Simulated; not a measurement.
# C2H4BFO: a spread of methods and bases, part 2 of 2

Gaussian basis; the settings change from run to run. Earlier steps stand in the parts before.

## 7. r2SCANh/def2-mTZVP

Set apart from the defaults: charge -1, multiplicity 2, restricted open-shell orbitals, atoms shaken by 0.15 Å, D3(BJ) dispersion, the search for lower states set to off.

Contents of in.yaml:

```yaml
crystal:
  periodic: [false, false, false]
  atoms:
    - {symbol: B, position_ang: [0.554267, 1.383812, 0.980741]}
    - {symbol: C, position_ang: [0.675665, 0.153593, -0.034883]}
    - {symbol: C, position_ang: [-0.648297, -0.586246, -0.574449]}
    - {symbol: O, position_ang: [-0.438439, -1.733045, -1.129153]}
    - {symbol: F, position_ang: [-1.693353, -0.386511, -0.244694]}
    - {symbol: H, position_ang: [-0.522881, 1.672757, 0.942857]}
    - {symbol: H, position_ang: [1.527509, 1.755412, 1.789674]}
    - {symbol: H, position_ang: [1.617472, -0.384933, -0.241500]}
    - {symbol: H, position_ang: [-1.195308, -2.107868, -1.523892]}
basis:
  gaussian: {orbitals: def2-mTZVP}
total_charge: -1
magnetization: {spin_polarized: false, initial_magnetization: 1}
hamiltonian: {xc: {name: r2SCANh}, dispersion: d3bj}
scf: {lower_state_search: off}
output: {forces: true}
```

Started as:

```sh
$ dft run in.yaml --threads 2 --pin off --events-out ev --progress --plain --max-ram 4352MiB
```

The program printed:

```text
Warning: the engine holds no damping parameters fitted to this dispersion correction and functional, so the run takes those fitted to r2scanh beside the three-body term, which d3bj leaves out (hamiltonian.dispersion, under Limitations)
Functional definition: r2SCANh
  name "r2SCANh"
  cite "Bursch, Neugebauer, Ehlert & Grimme, J. Chem. Phys. 156, 134105 (2022) doi:10.1063/5.0086040"
  cite "Furness, Kaplan, Ning, Perdew & Sun, J. Phys. Chem. Lett. 11, 8208 (2020) doi:10.1021/acs.jpclett.0c02405"
  cite "Furness, Kaplan, Ning, Perdew & Sun, J. Phys. Chem. Lett. 11, 9248 (2020) doi:10.1021/acs.jpclett.0c03077"
  parent r2scan
  parameter a = 0.1
  parameter k0 = 0.174
  parameter k1 = 0.065
  parameter a1 = 4.9479
  exchange = (1 - a)*r2scan_x(k0 = k0, k1 = k1, a1 = a1) + a*exact_x
  correlation = r2scan_c
these checks for a lower state are left out or cut short: stability, starts, cluster_reference, orbital_swaps, neighbouring_geometries, increment
1028 factors; integrals over basis functions are off by at most 1.0e-3 eV
mean field evaluation 1: about -7558.5736 eV, gradient 6.5e1 eV
mean field evaluation 2: about -7558.6723 eV, gradient 6.5e1 eV
mean field evaluation 4: about -7570.7433 eV, gradient 3.1e1 eV
mean field evaluation 8: about -7572.8466 eV, gradient 8.6e-1 eV
mean field evaluation 16: about -7572.8588 eV, gradient 2.3e-2 eV
mean field -7572.85876559 eV, -278.2974265673 hartree, gradient 3.7e-6 eV, S^2 0.750000; 0 other end points of the search recorded, 0 dependent functions left out
the calculation of the forces begins
reference -7572.85877902 eV, -278.2974270609 hartree; 20, 19 occupied and 92, 93 virtual orbitals, 1028 factors
Total energy: -7572.89849962 eV, -278.2988867661 hartree
Atom 0 at     0.554267     1.383812     0.980741 Å, force     3.182332    -3.192327    -1.348691 eV/Å
Atom 1 at     0.675665     0.153593    -0.034883 Å, force    -3.329768    -0.001917     1.132749 eV/Å
Atom 2 at    -0.648297    -0.586246    -0.574449 Å, force    22.527947     2.937843    -3.580053 eV/Å
Atom 3 at    -0.438439    -1.733045    -1.129153 Å, force     2.582858    -4.431008    -1.227179 eV/Å
Atom 4 at    -1.693353    -0.386511    -0.244694 Å, force   -18.890263     3.972957     6.596961 eV/Å
Atom 5 at    -0.522881     1.672757     0.942857 Å, force    -2.400066     1.507804     0.785416 eV/Å
Atom 6 at     1.527509     1.755412     1.789674 Å, force    -1.367126    -0.244826    -1.270919 eV/Å
Atom 7 at     1.617472    -0.384933    -0.241500 Å, force    -0.631193    -0.058359    -0.233864 eV/Å
Atom 8 at    -1.195308    -2.107868    -1.523892 Å, force    -1.674721    -0.490167    -0.854420 eV/Å
Dipole moment:    -1.123547    -1.311567    -0.874099 e Å
Checks for a lower state left out: stability, starts, cluster_reference, orbital_swaps, neighbouring_geometries, increment
```

It took 14 s on 2 threads of Intel Xeon at 2.50GHz, shared host.

Largest force 22.999 eV/Å.

## 8. PBE-QIDH/6-31G

Options: multiplicity 3, a grid of angular degree 23.

Contents of in.yaml:

```yaml
crystal:
  periodic: [false, false, false]
  atoms:
    - {symbol: B, position_ang: [0.496160, 1.283873, 0.923454]}
    - {symbol: C, position_ang: [0.650017, 0.026406, 0.105040]}
    - {symbol: C, position_ang: [-0.391104, -0.608774, -0.458455]}
    - {symbol: O, position_ang: [-0.312576, -1.710372, -1.183024]}
    - {symbol: F, position_ang: [-1.643330, -0.192447, -0.348581]}
    - {symbol: H, position_ang: [-0.582359, 1.769075, 1.102521]}
    - {symbol: H, position_ang: [1.460032, 1.807060, 1.401833]}
    - {symbol: H, position_ang: [1.605937, -0.449965, -0.084609]}
    - {symbol: H, position_ang: [-1.194377, -1.971159, -1.475280]}
basis:
  gaussian: {orbitals: 6-31G, final_grid: {core_spheres: 8, valence_spheres: 7, degree: 23}}
magnetization: {spin_polarized: true, initial_magnetization: 2}
hamiltonian: {xc: {name: PBE-QIDH}}
output: {forces: true}
```

The command is unchanged.

The program printed:

```text
Functional definition: PBE-QIDH
  name "PBE-QIDH"
  cite "Brémond, Sancho-García, Pérez-Jiménez & Adamo, J. Chem. Phys. 141, 031101 (2014) doi:10.1063/1.4890314"
  cite "Perdew, Burke & Ernzerhof, Phys. Rev. Lett. 77, 3865 (1996) doi:10.1103/PhysRevLett.77.3865"
  parameter a = 3^(-1/3)
  parameter c = 1/3
  exchange = (1 - a)*pbe_x + a*exact_x
  correlation = (1 - c)*pbe_c + c*(mp2_os + mp2_ss)
658 factors; integrals over basis functions are off by at most 2.4e-4 eV
mean field evaluation 1: about -7550.4511 eV, gradient 2.3e1 eV
mean field evaluation 2: about -7550.4493 eV, gradient 2.3e1 eV
mean field evaluation 4: about -7553.4704 eV, gradient 2.9e0 eV
mean field evaluation 8: about -7553.6034 eV, gradient 3.4e-1 eV
mean field evaluation 16: about -7553.6069 eV, gradient 7.5e-4 eV
mean field -7553.60694884 eV, -277.5899353513 hartree, gradient 1.1e-6 eV, S^2 2.008471; 0 other end points of the search recorded, 0 dependent functions left out
5 core orbitals not correlated: weight in the atoms' cores, before any rotation towards them, 1.000 or more for the frozen orbitals, at most 0.000 for the correlated occupied ones
reference -7553.60695596 eV, -277.5899356128 hartree; 15, 13 occupied and 33, 35 virtual orbitals, 658 factors
second order -13.36755549 eV of doubles, -0.00000000 eV of singles
the calculation of the forces begins
Total energy: -7558.06280779 eV, -277.7536851473 hartree
Atom 0 at     0.496160     1.283873     0.923454 Å, force     0.431996     0.959413     0.698072 eV/Å
Atom 1 at     0.650017     0.026406     0.105040 Å, force     4.107730     2.333519     2.108009 eV/Å
Atom 2 at    -0.391104    -0.608774    -0.458455 Å, force    -2.445280    -2.399703    -1.929248 eV/Å
Atom 3 at    -0.312576    -1.710372    -1.183024 Å, force     0.602694    -1.767033    -1.098290 eV/Å
Atom 4 at    -1.643330    -0.192447    -0.348581 Å, force    -2.669310     1.342354     0.537764 eV/Å
Atom 5 at    -0.582359     1.769075     1.102521 Å, force     0.051359    -0.076028    -0.043816 eV/Å
Atom 6 at     1.460032     1.807060     1.401833 Å, force    -0.024101    -0.082180    -0.058026 eV/Å
Atom 7 at     1.605937    -0.449965    -0.084609 Å, force     0.097141     0.130526     0.100156 eV/Å
Atom 8 at    -1.194377    -1.971159    -1.475280 Å, force    -0.152231    -0.440868    -0.314620 eV/Å
Dipole moment:    -0.137764    -0.601745    -0.419985 e Å
```

It took 7 s on 2 threads of Intel Xeon at 2.50GHz, shared host.

Largest force 5.173 eV/Å, dipole 3.59 D, ⟨S²⟩ 2.008.

## 9. r2SCAN/cc-pVTZ-DK

This run has atoms shaken by 0.08 Å, D3(BJ) with three-body dispersion.

Contents of in.yaml:

```yaml
crystal:
  periodic: [false, false, false]
  atoms:
    - {symbol: B, position_ang: [0.517893, 1.289545, 0.905299]}
    - {symbol: C, position_ang: [0.707654, -0.022925, 0.096465]}
    - {symbol: C, position_ang: [-0.537303, -0.696234, -0.535392]}
    - {symbol: O, position_ang: [-0.223950, -1.753006, -1.234056]}
    - {symbol: F, position_ang: [-1.771676, -0.297571, -0.304237]}
    - {symbol: H, position_ang: [-0.522439, 1.775242, 1.158476]}
    - {symbol: H, position_ang: [1.502162, 1.678056, 1.425733]}
    - {symbol: H, position_ang: [1.558143, -0.289987, -0.229611]}
    - {symbol: H, position_ang: [-1.173652, -1.959535, -1.574031]}
basis:
  gaussian: {orbitals: cc-pVTZ-DK}
hamiltonian: {xc: {name: r2SCAN}, dispersion: d3bjatm}
output: {forces: true}
```

The command is unchanged.

The program printed:

```text
Functional definition: r2SCAN
  name "r2SCAN"
  cite "Furness, Kaplan, Ning, Perdew & Sun, J. Phys. Chem. Lett. 11, 8208 (2020) doi:10.1021/acs.jpclett.0c02405"
  cite "Furness, Kaplan, Ning, Perdew & Sun, J. Phys. Chem. Lett. 11, 9248 (2020) doi:10.1021/acs.jpclett.0c03077"
  parent r2scan
  parameter k0 = 0.174
  parameter k1 = 0.065
  parameter a1 = 4.9479
  exchange = r2scan_x(k0 = k0, k1 = k1, a1 = a1)
  correlation = r2scan_c
1096 factors; their error is unknown
mean field evaluation 1: about -7570.4151 eV, gradient 6.6e1 eV
mean field evaluation 2: about -7532.0555 eV, gradient 1.3e2 eV
mean field evaluation 4: about -7579.4179 eV, gradient 2.1e1 eV
mean field evaluation 8: about -7580.5336 eV, gradient 9.6e-2 eV
mean field evaluation 16: about -7580.5014 eV, gradient 8.6e-4 eV
mean field -7580.50138753 eV, -278.5782877432 hartree, gradient 4.0e-5 eV, S^2 0.000000; 0 other end points of the search recorded, 0 dependent functions left out
the calculation of the forces begins
reference -7580.50139826 eV, -278.5782881375 hartree; 19, 19 occupied and 187, 187 virtual orbitals, 1096 factors
Total energy: -7580.54000946 eV, -278.5797070731 hartree
Relativity: scalar
Atom 0 at     0.517893     1.289545     0.905299 Å, force     0.494655    -2.089889    -0.379629 eV/Å
Atom 1 at     0.707654    -0.022925     0.096465 Å, force   -11.539565     2.630254     1.157089 eV/Å
Atom 2 at    -0.537303    -0.696234    -0.535392 Å, force     7.743403     3.995643     3.860424 eV/Å
Atom 3 at    -0.223950    -1.753006    -1.234056 Å, force    -5.029047    -0.774253    -1.426262 eV/Å
Atom 4 at    -1.771676    -0.297571    -0.304237 Å, force     0.369424    -1.037305    -0.686745 eV/Å
Atom 5 at    -0.522439     1.775242     1.158476 Å, force    -0.448614     0.176447    -0.088291 eV/Å
Atom 6 at     1.502162     1.678056     1.425733 Å, force     0.336638     0.532051     0.051986 eV/Å
Atom 7 at     1.558143    -0.289987    -0.229611 Å, force     5.943627    -2.668588    -2.417001 eV/Å
Atom 8 at    -1.173652    -1.959535    -1.574031 Å, force     2.129480    -0.764359    -0.071571 eV/Å
Dipole moment:    -0.443837    -0.584126    -0.547687 e Å
```

Run time: 12 s. Hardware: 2 threads of Intel Xeon at 2.50GHz, shared host.

Largest force 11.892 eV/Å, dipole 4.40 D.

## 10. BLYP/cc-pVTZ

Options: atoms shaken by 0.03 Å, D3(BJ) with three-body dispersion.

Contents of in.yaml:

```yaml
crystal:
  periodic: [false, false, false]
  atoms:
    - {symbol: B, position_ang: [0.532594, 1.280995, 0.940879]}
    - {symbol: C, position_ang: [0.675103, 0.036245, 0.042996]}
    - {symbol: C, position_ang: [-0.416844, -0.589461, -0.489507]}
    - {symbol: O, position_ang: [-0.336690, -1.722523, -1.187723]}
    - {symbol: F, position_ang: [-1.593103, -0.170489, -0.314363]}
    - {symbol: H, position_ang: [-0.577325, 1.732402, 1.102034]}
    - {symbol: H, position_ang: [1.512039, 1.796733, 1.406848]}
    - {symbol: H, position_ang: [1.580474, -0.424857, -0.106219]}
    - {symbol: H, position_ang: [-1.176451, -1.978906, -1.455317]}
basis:
  gaussian: {orbitals: cc-pVTZ}
hamiltonian: {xc: {name: BLYP}, dispersion: d3bjatm}
output: {forces: true}
```

The command is unchanged.

The program printed:

```text
Functional definition: BLYP
  name "BLYP"
  cite "Becke, Phys. Rev. A 38, 3098 (1988) doi:10.1103/PhysRevA.38.3098"
  cite "Lee, Yang & Parr, Phys. Rev. B 37, 785 (1988) doi:10.1103/PhysRevB.37.785"
  parameter beta = 0.0042
  parameter a = 0.04918
  parameter b = 0.132
  parameter c = 0.2533
  parameter d = 0.349
  exchange = b88_x(beta = beta)
  correlation = lyp_c(a = a, b = b, c = c, d = d)
1093 factors; their error is unknown
mean field evaluation 1: about -7567.2462 eV, gradient 7.6e1 eV
mean field evaluation 2: about -7543.5354 eV, gradient 1.2e2 eV
mean field evaluation 4: about -7578.7603 eV, gradient 1.5e1 eV
mean field evaluation 8: about -7579.2528 eV, gradient 1.0e-1 eV
mean field evaluation 16: about -7579.2176 eV, gradient 7.7e-3 eV
mean field -7579.21763387 eV, -278.5311106664 hartree, gradient 4.1e-5 eV, S^2 0.000000; 0 other end points of the search recorded, 0 dependent functions left out
the calculation of the forces begins
reference -7579.21794870 eV, -278.5311222361 hartree; 19, 19 occupied and 187, 187 virtual orbitals, 1093 factors
Total energy: -7579.52304333 eV, -278.5423342571 hartree
Atom 0 at     0.532594     1.280995     0.940879 Å, force    -0.160508    -0.447512    -0.706769 eV/Å
Atom 1 at     0.675103     0.036245     0.042996 Å, force    -2.144972     1.566126     0.979502 eV/Å
Atom 2 at    -0.416844    -0.589461    -0.489507 Å, force     4.206204    -0.470246     0.407950 eV/Å
Atom 3 at    -0.336690    -1.722523    -1.187723 Å, force     2.785031     0.368094     0.456651 eV/Å
Atom 4 at    -1.593103    -0.170489    -0.314363 Å, force    -3.915953     1.144982     0.246111 eV/Å
Atom 5 at    -0.577325     1.732402     1.102034 Å, force     0.348469     0.037469     0.147181 eV/Å
Atom 6 at     1.512039     1.796733     1.406848 Å, force    -0.180636    -0.053200     0.051605 eV/Å
Atom 7 at     1.580474    -0.424857    -0.106219 Å, force     2.073759    -1.096972    -0.547821 eV/Å
Atom 8 at    -1.176451    -1.978906    -1.455317 Å, force    -3.011395    -1.048740    -1.034409 eV/Å
Dipole moment:    -0.364046    -0.497721    -0.361475 e Å
```

Run time: 9.5 s. Hardware: 2 threads of Intel Xeon at 2.50GHz, shared host.

Largest force 4.252 eV/Å, dipole 3.43 D.

## 11. The runs in one table

```
              level  charge  multiplicity               geometry  functions  energy (eV)   time
     HF/aug-cc-pVTZ       0             1                relaxed        322    -7541.085   64 s
rPW86-PBE/def2-SVPD       0             1   shaken, point charge        138    -7587.803  4.2 s
    SPW92/def2-SVPD       0             1                relaxed        138    -7514.012  3.1 s
       SPW92/6-31G*       0             1                relaxed         83    -7518.675   12 s
   SVWN5/def2-mTZVP       0             1  relaxed, point charge        112    -7522.083  5.5 s
 r2SCANh/def2-mTZVP      -1             2                 shaken        112    -7572.898   14 s
     PBE-QIDH/6-31G       0             3                relaxed         53    -7558.063    7 s
  r2SCAN/cc-pVTZ-DK       0             1                 shaken        206    -7580.540   12 s
       BLYP/cc-pVTZ       0             1                 shaken        206    -7579.523  9.5 s
```

## 12. Outcome

What follows sums up all 2 parts.

| quantity | value |
| --- | --- |
| runs | 9 |
| quickest | SPW92/def2-SVPD, 3.1 s |
| slowest | HF/aug-cc-pVTZ, 64 s |
| spread of total energies, same state and geometry | 27.1 eV |

**Reading.** HF/aug-cc-pVTZ took 20 times as long as SPW92/def2-SVPD. The jobs differ in tasks and options as well as level. Total energies at one charge and spin differ by 27 eV between levels, so only differences within one level mean anything. At the PBE0-D4/def2-TZVP geometry and in the same state, runs without warnings or point charges leave forces up to 0.91 eV/Å (SPW92/6-31G*), against 11.9 eV/Å where the atoms were moved.
